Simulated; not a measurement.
# ZnGa2O2: one candidate of a structure search, part 3 of 3

The task: take a trial cell of ZnGa2O2 to zero force and stress.

DFT PBE, scalar-relativistic, plane waves, PAW.

### Step 6. Relaxation on the finer mesh

The end of the coarse run is made exact in the group found at a tolerance of 0.06 Å and reduced to its primitive cell.

Contents of input.yaml:

```yaml
crystal:
  lattice:
    - [3.6331148062, 0.0, 0.0]
    - [0.0, 3.6331148062, 0.0]
    - [0.0, 0.0, 4.954499405]
  atoms:
    - { symbol: Zn, position: [0.0, 0.0, 0.0] }
    - { symbol: Ga, position: [0.5, 0.5, 0.7413348764] }
    - { symbol: Ga, position: [0.5, 0.5, 0.2586651236] }
    - { symbol: O, position: [0.5, 0.0, 0.5] }
    - { symbol: O, position: [0.0, 0.5, 0.5] }
basis:
  ecutwfc: 420
kpoints:
  mp_grid: { grid: [10, 10, 8] }
hamiltonian:
  xc: pbe
scf:
  occupations: { method: gaussian, width: 0.1 }
output:
  forces: true
  stress: true
  eigenvalues: true
  write_density: true
  write_potential: true
  elf: true
  volumetric_format: npy
relax:
  adjacent_minimum: "off"
  f_tol: 0.01
  max_steps: 80
  cell: { stress_tol: 0.05 }
```

Launch:

```console
$ dft run input.yaml --threads 1 --pin off --max-ram 2560MiB --backend cpu --events-out ev --progress --plain --runs-dir out
```

Log:

```text
Warning: RAYON_NUM_THREADS=1 ignored (pool sized by the plan → 1); use --threads N
Engine: dft, x86_64-unknown-linux-gnu
Pseudopotentials: kind: paw
Pseudopotential: Zn, paw, valence charge 12, recommended cutoff 420 eV (normal), Zn.paw
Pseudopotential: Ga, paw, valence charge 13, recommended cutoff 420 eV (normal), Ga.paw
Pseudopotential: O, paw, valence charge 6, recommended cutoff 420 eV (normal), O.paw
Functional definition: PBE
  parameter kappa = 0.804
  parameter beta = 0.06672455060314922
  exchange = pbe_x(kappa = kappa, mu = beta*pi^2/3)
  correlation = pbe_c(beta = beta)
Crystal: 5 atoms, lattice volume = 65.397 Å³
Basis set: ecut = 420 eV, 1281 PW (Γ), exchange–correlation on 50×50×72 points (8 copies of the dense FFT grid, shifted against one another)
Bands: 30, of which v1, the nominal top of the filled ones, is band 25 counted from 1 (24 counted from 0)
Symmetry: 16 space group operations
Space group: P4/mmm (ITA 123), of the structure as read, at distance tolerance 4.0e-5 Å
k-points: 105 of 800
Non-local potential: Zn, projectors of the file, l = 0: 2, l = 1: 2, l = 2: 3, l = 3: 1
Non-local potential: Ga, projectors of the file, l = 0: 2, l = 1: 2, l = 2: 3, l = 3: 1
Non-local potential: O, projectors of the file, l = 0: 2, l = 1: 2, l = 2: 1
PAW form: soft (Blöchl's): semilocal exchange-correlation on the pseudo side does not see the compensation charge
PAW one-centre angular grid: Zn, 590 points (default); XC on 64 Gauss nodes
PAW one-centre angular grid: Ga, 590 points (default); XC on 64 Gauss nodes
PAW one-centre angular grid: O, 110 points (default); XC on 64 Gauss nodes
Initial density: superposition of atomic densities (neutral atoms: chi_scale 0, normalization atom), corrected by the library's trained network
Initial wavefunctions: pseudopotential atomic-orbital guess
Functional: x = pbe(κ = 0.804, μ = 0.2195149727645171), c = pbe(β = 0.06672455060314922)
SCF iter   1: F=—  HF=-12016.407678 eV  |F-HF|=—  |Δ(HF+E_count)|=         —  Δρ=4.39e-3  dr2=1.17e-2  ethr=1.77e-3  ⟨swp⟩=5.2  Hψ=12139  notcnv=0
preconditioner: auto → Kerker (q_TF=auto, 2.609 Å⁻¹)  [metal: Δε(μ)=0.015 eV  Ē_g=13.692 eV  σ=0.100 eV  W_gap=0.09  n_scr=20 (ndim 8)  ℏωp=32.5 eV  f_vac=0.004  D(μ)=1.61/eV (n_scr^D=6)]
SCF iter   2: F=—  HF=-12016.407162 eV  |F-HF|=—  |Δ(HF+E_count)|=   5.16e-4  Δρ=2.85e-3  dr2=6.02e-3  ethr=2.33e-5  ⟨swp⟩=1.8  Hψ=4397  notcnv=0
SCF iter   3: F=—  HF=-12016.406084 eV  |F-HF|=—  |Δ(HF+E_count)|=   1.08e-3  Δρ=7.43e-4  dr2=5.10e-4  ethr=1.20e-5  ⟨swp⟩=2.7  Hψ=5373  notcnv=0
SCF iter   4: F=—  HF=-12016.405985 eV  |F-HF|=—  |Δ(HF+E_count)|=   9.92e-5  Δρ=3.71e-4  dr2=1.09e-4  ethr=1.02e-6  ⟨swp⟩=2.0  Hψ=5347  notcnv=0
SCF iter   5: F=—  HF=-12016.405965 eV  |F-HF|=—  |Δ(HF+E_count)|=   1.95e-5  Δρ=2.01e-4  dr2=2.71e-5  ethr=2.19e-7  ⟨swp⟩=2.0  Hψ=5011  notcnv=0
SCF iter   6: F=—  HF=-12016.405979 eV  |F-HF|=—  |Δ(HF+E_count)|=   1.36e-5  Δρ=9.67e-5  dr2=6.91e-6  ethr=5.42e-8  ⟨swp⟩=3.0  Hψ=6225  notcnv=0
SCF iter   7: F=—  HF=-12016.405980 eV  |F-HF|=—  |Δ(HF+E_count)|=   1.35e-6  Δρ=4.28e-5  dr2=1.68e-6  ethr=1.38e-8  ⟨swp⟩=2.0  Hψ=5481  notcnv=0
SCF iter   8: F=—  HF=-12016.405981 eV  |F-HF|=—  |Δ(HF+E_count)|=   7.93e-7  Δρ=1.64e-5  dr2=3.75e-7  ethr=3.36e-9  ⟨swp⟩=3.0  Hψ=5942  notcnv=0
SCF iter   9: F=-12016.405981 eV  HF=-12016.405981 eV  |F-HF|=1.04e-8  |Δ(HF+E_count)|=   1.45e-7  Δρ=4.40e-6  dr2=2.80e-8  ethr=2.00e-10  ⟨swp⟩=11.0  Hψ=21891  notcnv=0
SCF 1 converged in 9 iterations: F = -12016.405981 eV  dr2 = 2.80e-8
relax step   1: F+E_penalty+E_count = -12016.40598129 eV  Δ(F+E_penalty+E_count) = +0.000e0 eV  max|allowed force component| = 4.166e-2 eV/Å  Δτ_max = 0.0000 Å  P = +0.158 GPa  Ω = 65.397 Å³  (9 SCF iters, dr2 threshold 1.00e-7 eV, accepted)
Crystal: 5 atoms, lattice volume = 65.442 Å³
Initial density: handed on by an earlier stage of this run
Initial wavefunctions: those handed on with the density
iter 1 solved again at ethr=2.95e-8 eV; its pass at ethr=3.10e-3 eV (dr2=1.47e-5 eV) is discarded
SCF iter   1: F=—  HF=-12016.406015 eV  |F-HF|=—  |Δ(HF+E_count)|=         —  Δρ=2.24e-4  dr2=1.58e-5  ethr=2.95e-8  ⟨swp⟩=2.3  Hψ=14485  notcnv=0
preconditioner: auto → Kerker (q_TF=auto, 2.609 Å⁻¹)  [metal: Δε(μ)=0.010 eV  Ē_g=13.693 eV  σ=0.100 eV  W_gap=0.06  n_scr=20 (ndim 8)  ℏωp=32.5 eV  f_vac=0.004  D(μ)=1.63/eV (n_scr^D=6)]
SCF iter   2: F=—  HF=-12016.406026 eV  |F-HF|=—  |Δ(HF+E_count)|=   1.10e-5  Δρ=1.18e-4  dr2=6.64e-6  ethr=2.95e-8  ⟨swp⟩=1.0  Hψ=3150  notcnv=0
SCF iter   3: F=—  HF=-12016.406025 eV  |F-HF|=—  |Δ(HF+E_count)|=   8.87e-7  Δρ=3.71e-5  dr2=1.27e-6  ethr=1.33e-8  ⟨swp⟩=2.3  Hψ=5777  notcnv=0
SCF iter   4: F=—  HF=-12016.406025 eV  |F-HF|=—  |Δ(HF+E_count)|=   5.24e-7  Δρ=2.02e-5  dr2=4.99e-7  ethr=2.53e-9  ⟨swp⟩=2.0  Hψ=4870  notcnv=0
iter 5 did not close the SCF: its close was put off for the readings that it lacked (scf_convergence_deferred on its scf_iter line)
SCF iter   5: F=-12016.406025 eV  HF=-12016.406025 eV  |F-HF|=8.92e-8  |Δ(HF+E_count)|=   5.93e-8  Δρ=1.10e-5  dr2=5.86e-8  ethr=9.98e-10  ⟨swp⟩=2.1  Hψ=4486  notcnv=0
SCF iter   6: F=-12016.406025 eV  HF=-12016.406025 eV  |F-HF|=9.10e-9  |Δ(HF+E_count)|=   2.69e-8  Δρ=4.55e-6  dr2=1.60e-8  ethr=1.17e-10  ⟨swp⟩=6.0  Hψ=20750  notcnv=0
SCF 2 converged in 6 iterations: F = -12016.406025 eV  dr2 = 1.60e-8
relax step   2: F+E_penalty+E_count = -12016.40602485 eV  Δ(F+E_penalty+E_count) = -4.356e-5 eV  max|allowed force component| = 2.619e-2 eV/Å  Δτ_max = 0.0010 Å  P = +0.066 GPa  Ω = 65.442 Å³  energy of the carried Pulay correction = -1.225e-4 eV  (6 SCF iters, dr2 threshold 1.40e-7 eV, accepted)
Crystal: 5 atoms, lattice volume = 65.451 Å³
iter 1 solved again at ethr=8.34e-8 eV; its pass at ethr=3.10e-3 eV (dr2=4.17e-5 eV) is discarded
SCF iter   1: F=—  HF=-12016.406046 eV  |F-HF|=—  |Δ(HF+E_count)|=         —  Δρ=3.28e-4  dr2=4.35e-5  ethr=8.34e-8  ⟨swp⟩=2.0  Hψ=14220  notcnv=0
preconditioner: auto → Kerker (q_TF=auto, 2.609 Å⁻¹)  [metal: Δε(μ)=0.015 eV  Ē_g=13.693 eV  σ=0.100 eV  W_gap=0.09  n_scr=20 (ndim 8)  ℏωp=32.5 eV  f_vac=0.004  D(μ)=1.64/eV (n_scr^D=6)]
SCF iter   2: F=—  HF=-12016.406053 eV  |F-HF|=—  |Δ(HF+E_count)|=   6.56e-6  Δρ=1.60e-4  dr2=1.09e-5  ethr=8.34e-8  ⟨swp⟩=1.0  Hψ=3150  notcnv=0
SCF iter   3: F=—  HF=-12016.406051 eV  |F-HF|=—  |Δ(HF+E_count)|=   1.72e-6  Δρ=2.60e-5  dr2=3.23e-7  ethr=2.17e-8  ⟨swp⟩=2.0  Hψ=5087  notcnv=0
SCF iter   4: F=—  HF=-12016.406051 eV  |F-HF|=—  |Δ(HF+E_count)|=   9.67e-8  Δρ=1.16e-5  dr2=7.84e-8  ethr=6.45e-10  ⟨swp⟩=2.0  Hψ=5536  notcnv=0
iter 5 did not close the SCF: its close was put off for the readings that it lacked (scf_convergence_deferred on its scf_iter line)
SCF iter   5: F=-12016.406051 eV  HF=-12016.406051 eV  |F-HF|=4.76e-9  |Δ(HF+E_count)|=   9.82e-9  Δρ=5.08e-6  dr2=1.61e-8  ethr=1.57e-10  ⟨swp⟩=2.3  Hψ=5750  notcnv=0
SCF iter   6: F=-12016.406051 eV  HF=-12016.406051 eV  |F-HF|=6.59e-9  |Δ(HF+E_count)|=  7.71e-10  Δρ=2.85e-6  dr2=5.22e-9  ethr=3.21e-11  ⟨swp⟩=5.9  Hψ=19521  notcnv=0
SCF 3 converged in 6 iterations: F = -12016.406051 eV  dr2 = 5.22e-9
relax step   3: F+E_penalty+E_count = -12016.40605072 eV  Δ(F+E_penalty+E_count) = -2.588e-5 eV  max|allowed force component| = 7.610e-3 eV/Å  Δτ_max = 0.0017 Å  P = +0.009 GPa  Ω = 65.451 Å³  energy of the carried Pulay correction = -1.461e-4 eV  (6 SCF iters, dr2 threshold 4.29e-8 eV, accepted)
Initial wavefunctions: pseudopotential atomic-orbital guess (no wavefunctions were taken with the density)
iter 1 solved again at ethr=9.12e-8 eV; its pass at ethr=3.10e-3 eV (dr2=4.56e-5 eV) is discarded
SCF iter   1: F=—  HF=-12016.406234 eV  |F-HF|=—  |Δ(HF+E_count)|=         —  Δρ=1.27e-5  dr2=2.11e-8  ethr=9.12e-8  ⟨swp⟩=3.5  Hψ=21029  notcnv=0
preconditioner: auto → Kerker (q_TF=auto, 2.609 Å⁻¹)  [metal: Δε(μ)=0.004 eV  Ē_g=13.692 eV  σ=0.100 eV  W_gap=0.02  n_scr=20 (ndim 8)  ℏωp=32.5 eV  f_vac=0.004  D(μ)=1.64/eV (n_scr^D=6)]
SCF iter   2: F=—  HF=-12016.406246 eV  |F-HF|=—  |Δ(HF+E_count)|=   1.20e-5  Δρ=6.79e-6  dr2=6.71e-9  ethr=4.22e-11  ⟨swp⟩=2.9  Hψ=6551  notcnv=0
SCF iter   3: F=—  HF=-12016.406246 eV  |F-HF|=—  |Δ(HF+E_count)|=   8.11e-9  Δρ=3.17e-6  dr2=1.78e-9  ethr=1.34e-11  ⟨swp⟩=2.2  Hψ=4595  notcnv=0
SCF iter   4: F=—  HF=-12016.406246 eV  |F-HF|=—  |Δ(HF+E_count)|=   3.08e-9  Δρ=6.44e-7  dr2=3.65e-10  ethr=3.56e-12  ⟨swp⟩=2.0  Hψ=5781  notcnv=0
SCF iter   5: F=—  HF=-12016.406246 eV  |F-HF|=—  |Δ(HF+E_count)|=  4.00e-11  Δρ=3.18e-7  dr2=1.40e-10  ethr=1.00e-12  ⟨swp⟩=3.0  Hψ=6393  notcnv=0
SCF iter   6: F=-12016.406246 eV  HF=-12016.406246 eV  |F-HF|=2.36e-11  |Δ(HF+E_count)|=  1.09e-11  Δρ=2.07e-7  dr2=4.42e-11  ethr=1.00e-12  ⟨swp⟩=4.8  Hψ=16638  notcnv=0
SCF 4 converged in 6 iterations: F = -12016.406246 eV  dr2 = 4.42e-11
relax step   4: F+E_penalty+E_count = -12016.40624637 eV  Δ(F+E_penalty+E_count) = -1.957e-4 eV  max|allowed force component| = 7.610e-3 eV/Å  Δτ_max = 0.0000 Å  P = +0.012 GPa  Ω = 65.451 Å³  stress off target by 5.88e-2 GPa  SCF on the basis re-selected at this cell (its energy is not comparable with the rows above)  (6 SCF iters)
basis re-selected at this cell: Δ(F+E_penalty+E_count) = -1.957e-4 eV, ΔP = +0.004 GPa vs the last step (what re-selecting the basis moved, of the pressure what is left beyond the Pulay correction that the steps carried, after the strain that the cell walked since its last selection, with what the two solves' SCF thresholds leave and, on support functions, any second-order correction that the steps lacked; it is no measure of the basis error at this ecutwfc). This SCF's stress stands 5.88e-2 GPa from its target on what of the cell is left free (relax.cell.stress_tol is 5.00e-2 GPa) and its largest allowed force component is 7.61e-3 eV/Å (relax.f_tol is 1.00e-2 eV/Å): not within both, so this SCF does not close the relaxation
Crystal: 5 atoms, lattice volume = 65.469 Å³
iter 1 solved again at ethr=4.55e-8 eV; its pass at ethr=3.10e-3 eV (dr2=2.28e-5 eV) is discarded
SCF iter   1: F=—  HF=-12016.406181 eV  |F-HF|=—  |Δ(HF+E_count)|=         —  Δρ=1.63e-4  dr2=2.28e-5  ethr=4.55e-8  ⟨swp⟩=2.0  Hψ=14188  notcnv=0
preconditioner: auto → Kerker (q_TF=auto, 2.608 Å⁻¹)  [metal: Δε(μ)=0.008 eV  Ē_g=13.692 eV  σ=0.100 eV  W_gap=0.04  n_scr=20 (ndim 8)  ℏωp=32.5 eV  f_vac=0.004  D(μ)=1.63/eV (n_scr^D=6)]
SCF iter   2: F=—  HF=-12016.406196 eV  |F-HF|=—  |Δ(HF+E_count)|=   1.50e-5  Δρ=6.96e-5  dr2=7.10e-6  ethr=4.55e-8  ⟨swp⟩=1.0  Hψ=3150  notcnv=0
SCF iter   3: F=—  HF=-12016.406193 eV  |F-HF|=—  |Δ(HF+E_count)|=   2.81e-6  Δρ=2.13e-5  dr2=6.63e-7  ethr=1.42e-8  ⟨swp⟩=1.2  Hψ=3423  notcnv=0
SCF iter   4: F=—  HF=-12016.406193 eV  |F-HF|=—  |Δ(HF+E_count)|=   1.15e-7  Δρ=1.73e-5  dr2=2.50e-7  ethr=1.33e-9  ⟨swp⟩=2.0  Hψ=5221  notcnv=0
SCF iter   5: F=—  HF=-12016.406193 eV  |F-HF|=—  |Δ(HF+E_count)|=   1.14e-7  Δρ=5.76e-6  dr2=2.00e-8  ethr=5.00e-10  ⟨swp⟩=2.0  Hψ=5475  notcnv=0
SCF iter   6: F=-12016.406193 eV  HF=-12016.406193 eV  |F-HF|=7.64e-9  |Δ(HF+E_count)|=  1.73e-10  Δρ=3.32e-6  dr2=6.64e-9  ethr=1.73e-11  ⟨swp⟩=7.1  Hψ=18980  notcnv=0
SCF 5 converged in 6 iterations: F = -12016.406193 eV  dr2 = 6.64e-9
relax step   5: F+E_penalty+E_count = -12016.40619275 eV  Δ(F+E_penalty+E_count) = +5.362e-5 eV  max|allowed force component| = 2.502e-3 eV/Å  Δτ_max = 0.0001 Å  P = -0.005 GPa  Ω = 65.469 Å³  energy of the carried Pulay correction = -6.300e-5 eV  (6 SCF iters, dr2 threshold 8.64e-9 eV, accepted)
iter 1 solved again at ethr=9.23e-8 eV; its pass at ethr=3.10e-3 eV (dr2=4.61e-5 eV) is discarded
SCF iter   1: F=—  HF=-12016.406219 eV  |F-HF|=—  |Δ(HF+E_count)|=         —  Δρ=3.13e-5  dr2=2.22e-8  ethr=9.23e-8  ⟨swp⟩=3.5  Hψ=21022  notcnv=0
preconditioner: auto → Kerker (q_TF=auto, 2.608 Å⁻¹)  [metal: Δε(μ)=0.005 eV  Ē_g=13.692 eV  σ=0.100 eV  W_gap=0.03  n_scr=20 (ndim 8)  ℏωp=32.5 eV  f_vac=0.004  D(μ)=1.63/eV (n_scr^D=6)]
SCF iter   2: F=—  HF=-12016.406237 eV  |F-HF|=—  |Δ(HF+E_count)|=   1.79e-5  Δρ=1.59e-5  dr2=6.29e-9  ethr=4.43e-11  ⟨swp⟩=3.0  Hψ=6431  notcnv=0
SCF iter   3: F=—  HF=-12016.406238 eV  |F-HF|=—  |Δ(HF+E_count)|=   9.68e-7  Δρ=7.16e-6  dr2=2.03e-9  ethr=1.26e-11  ⟨swp⟩=2.0  Hψ=3767  notcnv=0
SCF iter   4: F=—  HF=-12016.406238 eV  |F-HF|=—  |Δ(HF+E_count)|=   2.45e-7  Δρ=7.76e-7  dr2=4.00e-10  ethr=4.06e-12  ⟨swp⟩=2.1  Hψ=4483  notcnv=0
SCF iter   5: F=—  HF=-12016.406238 eV  |F-HF|=—  |Δ(HF+E_count)|=  8.37e-11  Δρ=5.20e-7  dr2=1.73e-10  ethr=1.00e-12  ⟨swp⟩=2.0  Hψ=4983  notcnv=0
SCF iter   6: F=-12016.406238 eV  HF=-12016.406238 eV  |F-HF|=1.64e-11  |Δ(HF+E_count)|=  7.08e-10  Δρ=2.00e-7  dr2=3.27e-11  ethr=1.00e-12  ⟨swp⟩=4.4  Hψ=16964  notcnv=0
SCF 6 converged in 6 iterations: F = -12016.406238 eV  dr2 = 3.27e-11
relax step   6: F+E_penalty+E_count = -12016.40623798 eV  Δ(F+E_penalty+E_count) = -4.522e-5 eV  max|allowed force component| = 2.511e-3 eV/Å  Δτ_max = 0.0000 Å  P = -0.004 GPa  Ω = 65.469 Å³  stress off target by 1.21e-2 GPa  SCF on the basis re-selected at this cell (its energy is not comparable with the rows above)  (6 SCF iters)
basis re-selected at this cell: Δ(F+E_penalty+E_count) = -4.522e-5 eV, ΔP = +0.001 GPa vs the last step (what re-selecting the basis moved, of the pressure what is left beyond the Pulay correction that the steps carried, after the strain that the cell walked since its last selection, with what the two solves' SCF thresholds leave and, on support functions, any second-order correction that the steps lacked; it is no measure of the basis error at this ecutwfc). This SCF's stress stands 1.21e-2 GPa from its target on what of the cell is left free (relax.cell.stress_tol is 5.00e-2 GPa) and its largest allowed force component is 2.51e-3 eV/Å (relax.f_tol is 1.00e-2 eV/Å): within both
SCF converged after 6 iterations
Free energy (F): -12016.406238 eV
Harris-Foulkes:  -12016.406238 eV  (|F-HF|=1.64e-11)
Internal energy: -12016.398068 eV  (E = F + TS)
E sigma→0 (E₀):  -12016.402153 eV
Entropy (-TS):   -0.008170 eV (-1.634 meV/atom)
Fermi energy:    9.504124 eV
--- Per-component energies (eV) ---
  E_band       = -33.875984
  E_kinetic    = 707.381404
  E_local      = -5778.309513  (includes V_loc(G=0)·N_el)
  E_nonlocal   = 1564.018835
  E_hartree    = 2562.010714
  E_xc         = -419.607645
  E_vxc        = -352.018563  (∫ρ·V_xc dr)
  E_paw        = -6125.864998  (= ΣΔE_a)
  E_vpaw       = -1298.973907  (= ΣTr[D̂ρ^β])
  E_aug_tail   = 0.004129  (compensation charges beyond the density's cutoff)
  E_ewald      = -4526.030993
  E_smearing   = -0.008170  (= −TS)
  E_closure    = -0.000000  (closes the sum)
  Σ components = -12016.406238   (vs F -12016.406238, Δ=0.00e0)
--- Forces (eV/Å), atoms counted from 1 ---
  atom   1  Zn     0.00000000     0.00000000     0.00000000
  atom   2  Ga     0.00000000    -0.00000000     0.00251136
  atom   3  Ga    -0.00000000     0.00000000    -0.00251136
  atom   4  O     -0.00000000     0.00000000     0.00000000
  atom   5  O     -0.00000000    -0.00000000     0.00000000
  max |Σ_I F_I| component: 3.79e-29 eV/Å
--- Stress (GPa, compression-positive) ---
       -0.012052       0.000000      -0.000000
        0.000000      -0.012052      -0.000000
       -0.000000      -0.000000       0.011257
  P = ⅓ Tr σ = -0.0043 GPa (-0.043 kbar)
--- Band table (eV; the first three rows and the last of 105) ---
  k-point 0: bands = ["-9.5692", "-7.7040", "-6.2842", "-6.0438", "-6.0438", "-5.7738", "-5.7331", "-5.6755", "-5.5822", "-5.5822", "-5.4959", "-5.1100", "1.0579", "2.4046", "2.5339", "2.5554", "2.5554", "2.8300", "2.8521", "4.4333", "4.4333", "7.1601", "8.5985", "8.5985", "9.3918", "12.1042", "12.7143", "12.8480", "12.8480", "15.9863"]
  k-point 1: bands = ["-9.5625", "-7.7019", "-6.2551", "-6.0297", "-6.0297", "-5.7784", "-5.7309", "-5.6776", "-5.5984", "-5.5984", "-5.5231", "-5.1076", "0.7520", "2.4014", "2.5340", "2.5473", "2.5473", "2.6195", "3.5288", "4.4704", "4.4704", "7.1562", "8.6023", "8.6023", "9.2458", "11.7884", "12.5614", "12.5614", "13.0381", "16.4078"]
  k-point 2: bands = ["-9.5460", "-7.6970", "-6.1729", "-5.9906", "-5.9906", "-5.7895", "-5.7249", "-5.6837", "-5.6428", "-5.6428", "-5.6008", "-5.1019", "0.2424", "2.3936", "2.5285", "2.5285", "2.5340", "2.5770", "4.5542", "4.5607", "4.5607", "7.1463", "8.6112", "8.6112", "8.7492", "11.5927", "12.0249", "12.0249", "13.1699", "17.0865"]
  k-point 104: bands = ["-8.4544", "-8.4544", "-5.9668", "-5.7647", "-5.7645", "-5.7645", "-5.7620", "-5.7403", "-5.7372", "-5.6800", "-5.4049", "-5.4049", "0.0797", "1.7712", "2.5108", "2.5108", "2.6400", "2.6420", "4.5243", "4.5243", "4.9772", "5.1317", "8.0202", "8.1359", "9.6105", "10.4745", "10.4745", "12.7384", "14.2417", "14.2417"]
--- Relaxed structure (4 steps of the walk, 4 accepted, 2 SCFs on fresh bases) ---
  F+E_penalty+E_count = -12016.40623798 eV   max|allowed force component| = 2.511e-3 eV/Å   (the final SCF, on the basis selected at the relaxed cell)
  cell:  # Å, volume = 65.4688 Å³
    - [3.638577146482095, 3.994490893200334e-33, 1.563061653861e-33]
    - [3.994490893200334e-33, 3.638577146482095, 1.9104086880523335e-33]
    - [2.1315561018927873e-33, 2.60523523564674e-33, 4.945053356197083]
  atoms:
    - { symbol: Zn, position: [-4.055181760690285e-35, 6.10862428725107e-37, 1.214760682004787e-37] }
    - { symbol: Ga, position: [0.49999999999999994, 0.49999999999999994, 0.7418477595926005] }
    - { symbol: Ga, position: [0.49999999999999994, 0.49999999999999994, 0.2581522404073993] }
    - { symbol: O, position: [0.49999999999999994, 1.3873824652401235e-36, 0.49999999999999994] }
    - { symbol: O, position: [1.0077159353866901e-34, 0.49999999999999994, 0.49999999999999994] }
```

Run time: 80 s. Hardware: 1 thread of Intel Xeon at 2.70GHz, shared host; peak memory 0.49 GiB.

Step by step:

```csv
step,energy from step 1 (eV/cell),largest force component (eV/Å),pressure (GPa),volume (Å³)
1,0.0000,0.0417,0.16,65.40
2,0.0000,0.0262,0.07,65.44
3,-0.0001,0.0076,0.01,65.45
4,-0.0003,0.0076,0.01,65.45
5,-0.0002,0.0025,-0.01,65.47
6,-0.0003,0.0025,0.00,65.47
```

Step 1 is the start. Steps 4, 6 each repeat the geometry before them on a plane-wave basis chosen anew, so the energy can jump there without any move.

|  | before | after | change |
| --- | --- | --- | --- |
| a (Å) | 3.633 | 3.639 | +0.2 % |
| b (Å) | 3.633 | 3.639 | +0.2 % |
| c (Å) | 4.954 | 4.945 | -0.2 % |
| volume (Å³/atom) | 13.08 | 13.09 | +0.1 % |
| shortest distance (Å) | 2.175 | 2.177 | +0.1 % |
| space group (0.01 Å) | P4/mmm | P4/mmm | same |

The run keeps the 16 symmetry operations of the start, so it could not have lowered the symmetry.

Density in a lattice plane of the grid's cell (edges 3.64 and 4.95 Å, at 0.500 of the third edge), which holds Ga and O.

Ten even steps from '0' (0.08 e/Å³) to '9' (38.83 e/Å³):
```
000000000000000000
000000000000000000
000000000000000000
000000013431000000
000000026962000000
000000014641000000
000000001110000000
000000000000000000
110000000000000001
110000000000000001
110000000000000001
000000000000000000
000000001110000000
000000014641000000
000000026962000000
000000013431000000
000000000000000000
000000000000000000
000000000000000000
000000000000000000
```
Columns run along the first of these edges and rows up along the second, over one cell in 18 and 20 even steps from the bottom left corner. Atoms in the plane (fractional): Ga at (0.50, 0.74), Ga at (0.50, 0.26), O at (0.00, 0.50).

ELF in the same plane.

Values, 12 rows by 8 columns:
```
0.11 0.19 0.35 0.33 0.33 0.33 0.35 0.19
0.09 0.16 0.23 0.19 0.08 0.19 0.23 0.16
0.20 0.19 0.20 0.07 0.09 0.07 0.20 0.19
0.66 0.51 0.19 0.12 0.04 0.12 0.19 0.51
0.71 0.77 0.37 0.19 0.20 0.19 0.37 0.77
0.38 0.74 0.50 0.21 0.22 0.21 0.50 0.74
0.71 0.77 0.37 0.19 0.20 0.19 0.37 0.77
0.66 0.51 0.19 0.12 0.04 0.12 0.19 0.51
0.20 0.19 0.20 0.07 0.09 0.07 0.20 0.19
0.09 0.16 0.23 0.19 0.08 0.19 0.23 0.16
0.11 0.19 0.35 0.33 0.33 0.33 0.35 0.19
0.13 0.20 0.43 0.59 0.61 0.59 0.43 0.20
```
Columns run along the first of these edges and rows up along the second, over one cell in 8 and 12 even steps from the bottom left corner. Atoms in the plane (fractional): Ga at (0.50, 0.74), Ga at (0.50, 0.26), O at (0.00, 0.50).

Both are smooth fields of the valence electrons: close to the nuclei they are not physical.

Outside the cores ELF peaks at 0.87 beside O, off the lines to its neighbours, 0.7 Å from O; 0.61 on the Ga–Ga line, 1.3 Å from Ga.

### Step 7. Results

This closing draws on all 3 parts. Changes of volume or cell count from the first structure of part 1.

```
                                                              quantity                                                                      value
                                symmetry at the end (tolerance 0.05 Å)                                               space group P4/mmm (No. 123)
                                                     conventional cell  a = 3.639 Å, b = 3.639 Å, c = 4.945 Å, α = 90.00°, β = 90.00°, γ = 90.00°
                                                                volume                                                              13.09 Å³/atom
energy over the elements (uncorrected; H, N, O, F and Cl as molecules)                                                              -0.28 eV/atom
                                                       gap on the mesh                                                               none (metal)
```

The space group P4/mmm (No. 123) is kept, and the volume per atom shrinks by 3.2 % from the first guess. It lies below the elements, which doesn't yet make it stable: competing phases were not computed in this session. No finished test with a distortion of lower symmetry is shown, so the end may be a saddle point. A spin-polarised run here lost its starting moments, which speaks against magnetism, though one start doesn't rule it out. Other magnetic orders were not searched.
